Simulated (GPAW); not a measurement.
Ir3Rh:

```
Ir Rh
1.0
     3.84034    0.00000    0.00000
     0.00000    3.84034    0.00000
     0.00000    0.00000    3.84034
Ir Rh
3 1
Direct
  0.50000 0.50000 0.00000
  0.00000 0.50000 0.50000
  0.50000 0.00000 0.50000
  0.00000 0.00000 0.00000
```

The cell comes from a database or a generator and needn't be the stable form of this composition.

* Program: GPAW 26.7.0
* Task: relaxation of cell and atoms
* Functional: PBEsol
* Potentials or basis: PAW data sets generated in the run's folder for this functional
* Cutoff: 600 eV
* Basis: pw
* k mesh: 7 × 7 × 7
* Occupations: fermi-dirac, width 0.05 eV
* Spin: no spin polarisation

At the start: pressure -6.3 GPa; volume 14.16 Å³/atom.

Problem. Where does the relaxation end?

Solution. Over 3 steps the energy falls by 5.1 meV/atom and the volume is 13.90 Å³/atom (-1.9 %); space group Pm-3m (No. 221, to 0.05 Å).

The path:
```tsv
step	energy change (eV)	largest force (eV/Å)	pressure (GPa)	volume (Å³)
1	0.0000	0.0000	-6.34	56.64
2	-0.0112	0.0000	-4.33	56.30
3	-0.0203	0.0000	0.13	55.59
```

Final structure:
```
Ir Rh
1.0
     3.81650    0.00000    0.00000
     0.00000    3.81650    0.00000
     0.00000    0.00000    3.81650
Ir Rh
3 1
Direct
  0.50000 0.50000 0.00000
  0.00000 0.50000 0.50000
  0.50000 0.00000 0.50000
  0.00000 0.00000 0.00000
```

Caveat: the real-space grid changes only in steps as the cell moves.

The PBEsol cell relaxation behind this (4 atoms in its input) took 1.8 min on one thread of Arm Neoverse V2. The host was shared, so the time is rough.
